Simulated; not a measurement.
# GdAgSe2 (P-3m1): comparison of magnetic orders, by script

Which magnetic order of GdAgSe2 (P-3m1) lies lowest among those tried? The task is a comparison of magnetic orders, for GdAgSe2 (P-3m1).

Computed with the Python package of the program. Level of theory: DFT LDA+U, plane waves, PAW.

### Step 1. The structure

The structure is trigonal, space group P-3m1 (No. 164). Conventional cell: a = 4.103 Å, b = 4.103 Å, c = 6.706 Å, α = 90.00°, β = 90.00°, γ = 120.00°. Gd (site symmetry -3m) has 6 Se at 2.90 Å as nearest neighbours. Ag (site symmetry -3m) is surrounded by 6 Se at 2.91 Å. Around Se (site symmetry 3m) lie 3 Gd at 2.90 Å and 3 Ag at 2.91 Å.

No structure file is read: the coordinates are typed or built in the script.

### Step 2. The code

gdagse2.py reads:

```python
import warnings

import dft as az
import numpy as np


def count_gap(report):
    # lowest empty less highest filled band, counting bands; zero where they overlap
    return max(report.get("gap_by_band_count_ev") or 0.0, 0.0)

CELL = [
    [4.103269, 0.0, 0.0],
    [-2.051635, 3.553535, 0.0],
    [0.0, 0.0, 13.411371],
]
ATOMS = [
    ("Gd", [0.0, 0.0, 0.0]),
    ("Ag", [0.0, 0.0, 0.25]),
    ("Se", [1 / 3, 2 / 3, 0.124538]),
    ("Se", [2 / 3, 1 / 3, 0.375462]),
    ("Gd", [0.0, 0.0, 0.5]),
    ("Ag", [0.0, 0.0, 0.75]),
    ("Se", [1 / 3, 2 / 3, 0.624538]),
    ("Se", [2 / 3, 1 / 3, 0.875462]),
]


def with_moments(moments):
    crystal = az.Crystal(lattice=az.Lattice.of(CELL))
    for (symbol, position), moment in zip(ATOMS, moments):
        crystal = crystal.atom(symbol, position, moment=moment or None)
    return crystal

warnings.simplefilter("ignore", az.DeckWarning)

orders = {
    "FM": [8.4, 0, 0, 0, 8.4, 0, 0, 0],
    "AFM": [8.4, 0, 0, 0, -8.4, 0, 0, 0],
}

rows = []
for label, moments in orders.items():
    calculation = (
        with_moments(moments).calculation()
        .scf(tolerance=1e-07)
        .kpoints(7, 7, 2, center="gamma")
        .basis(420)
        .occupations("Fermi-Dirac", width=0.1)
        .hubbard("Gd", "f", u_eff=4.0)
        .functional("lda")
        .spin("collinear")
        .band_table()
    )
    r = calculation.run(threads=1, pin="off").report
    rows.append((label, r["free_energy_ev"], r["magnetization_mub"], r["absolute_magnetization_mub"], max(abs(m) for m in r["site_moments_mub"]), count_gap(r)))
    print(label, "site moments:", [round(m, 2) for m in r["site_moments_mub"]])

plain = (
    with_moments([0] * len(ATOMS)).calculation()
    .scf(tolerance=1e-07)
    .kpoints(7, 7, 2, center="gamma")
    .basis(420)
    .occupations("Fermi-Dirac", width=0.1)
    .hubbard("Gd", "f", u_eff=4.0)
    .functional("lda")
    .band_table()
)
r = plain.run(threads=1, pin="off").report
rows.append(("NM", r["free_energy_ev"], 0.0, 0.0, 0.0, count_gap(r)))

lowest = min(row[1] for row in rows)
rows = [(row[0], 1000 * (row[1] - lowest) / 2, *row[2:]) for row in sorted(rows, key=lambda row: row[1])]
print("         order  meV/magnetic atom         net muB    absolute muB  largest site muB  gap by band count eV")
for row in rows:
    print(f"{str(row[0]):>14s}  {row[1]:17.2f}  {row[2]:14.3f}  {row[3]:14.3f}  {row[4]:16.3f}  {row[5]:20.3f}")
print("lowest of these starts:", rows[0][0])
```

### Step 3. What the engine is handed

The engine receives this input (first run):

```yaml
crystal:
  lattice:
    - [4.103269, 0.0, 0.0]
    - [-2.051635, 3.553535, 0.0]
    - [0.0, 0.0, 13.411371]
  atoms:
    - { symbol: Gd, position: [0.0, 0.0, 0.0], spin: 8.4 }
    - { symbol: Ag, position: [0.0, 0.0, 0.25] }
    - { symbol: Se, position: [0.3333333333333333, 0.6666666666666666, 0.124538] }
    - { symbol: Se, position: [0.6666666666666666, 0.3333333333333333, 0.375462] }
    - { symbol: Gd, position: [0.0, 0.0, 0.5], spin: 8.4 }
    - { symbol: Ag, position: [0.0, 0.0, 0.75] }
    - { symbol: Se, position: [0.3333333333333333, 0.6666666666666666, 0.624538] }
    - { symbol: Se, position: [0.6666666666666666, 0.3333333333333333, 0.875462] }
basis:
  ecutwfc: 420.0
kpoints:
  mp_grid:
    grid: [7, 7, 2]
    shift: [0.0, 0.0, 0.0]
hamiltonian:
  xc: lda
  hubbard:
    - { species: Gd, l: f, u_eff: 4.0 }
magnetization:
  spin_polarized: true
scf:
  convergence:
    dr2_threshold: 1.0e-07
  occupations:
    method: fermi_dirac
    width: 0.1
output:
  eigenvalues: true
```

### Step 4. The run

On the command line:

```console
> python gdagse2.py
```

The program printed:

```text
FM site moments: [6.99, -0.01, -0.03, -0.03, 6.99, -0.01, -0.03, -0.03]
AFM site moments: [6.99, 0.0, -0.03, 0.03, -6.99, 0.0, 0.03, -0.03]
         order  meV/magnetic atom         net muB    absolute muB  largest site muB  gap by band count eV
           AFM               0.00           0.000          14.353             6.990                 0.921
            FM               0.42          14.001          14.373             6.988                 0.725
            NM            9023.58           0.000           0.000             0.000                 0.000
lowest of these starts: AFM
```

It took 83 s on 1 thread of Intel Xeon 6975P-C (Granite Rapids), shared host; peak memory 1 GiB.

### Step 5. Inputs of later runs

The engine's inputs for the other runs:

Run 2, against run 1:

```diff
@@ -11 +11 @@
-    - { symbol: Gd, position: [0.0, 0.0, 0.5], spin: 8.4 }
+    - { symbol: Gd, position: [0.0, 0.0, 0.5], spin: -8.4 }
```

Run 3, against run 1:

```diff
@@ -7 +7 @@
-    - { symbol: Gd, position: [0.0, 0.0, 0.0], spin: 8.4 }
+    - { symbol: Gd, position: [0.0, 0.0, 0.0] }
@@ -11 +11 @@
-    - { symbol: Gd, position: [0.0, 0.0, 0.5], spin: 8.4 }
+    - { symbol: Gd, position: [0.0, 0.0, 0.5] }
@@ -25,2 +24,0 @@
-magnetization:
-  spin_polarized: true
```

### Step 6. What the script built

Run 3 starts from these 8 atoms:

```xyz
8
Lattice="4.103 0.000 0.000 -2.052 3.554 0.000 0.000 0.000 13.411" Properties=species:S:1:pos:R:3 pbc="T T T"
Gd    0.000    0.000    0.000
Ag    0.000    0.000    3.353
Se    0.000    2.369    1.670
Se    2.052    1.185    5.035
Gd    0.000    0.000    6.706
Ag    0.000    0.000   10.059
Se    0.000    2.369    8.376
Se    2.052    1.185   11.741
```

### Step 7. What each run gave

From the records of these 3 runs:

```tsv
run	order	energy from run 2 (meV/atom)	moment (μB/cell)	SCF cycles	CPU time (s)
1	FM	0.10	14.00	14	31
2	AFM	0.00	0.00	14	21
3	NM	2255.90	0.00	32	29
```

Energies are free energies F = E - TS of the smeared occupations. 

### Step 8. What came out

| quantity | value |
| --- | --- |
| runs compared | 3 |
| AFM site moments (as printed) | [6.99, 0.0, -0.03, 0.03, -6.99, 0.0, 0.03, -0.03] |

What this shows: Run 3 has settings that are off on purpose, so what rests on it isn't a property of the system. In order of energy: antiferro- or ferrimagnetic (+0.0 meV an atom, largest site moment 6.99 μB), ferromagnetic (+0.1 meV an atom, largest site moment 6.99 μB) and non-magnetic (+2255.9 meV an atom, largest site moment 0.00 μB). These are the states reached from the starts typed. What to keep in mind:
- Open f shells: with a Hubbard U, without spin-orbit coupling; the state reached hangs on the start and needn't be the lowest.
- The structure comes from a database of computed cells and needn't be a stable or known phase.
- Each row is the state reached from that start at the given structure, not necessarily the lowest of its order; other orders weren't tried.
- The script silences the program's warnings, which a real study should read.
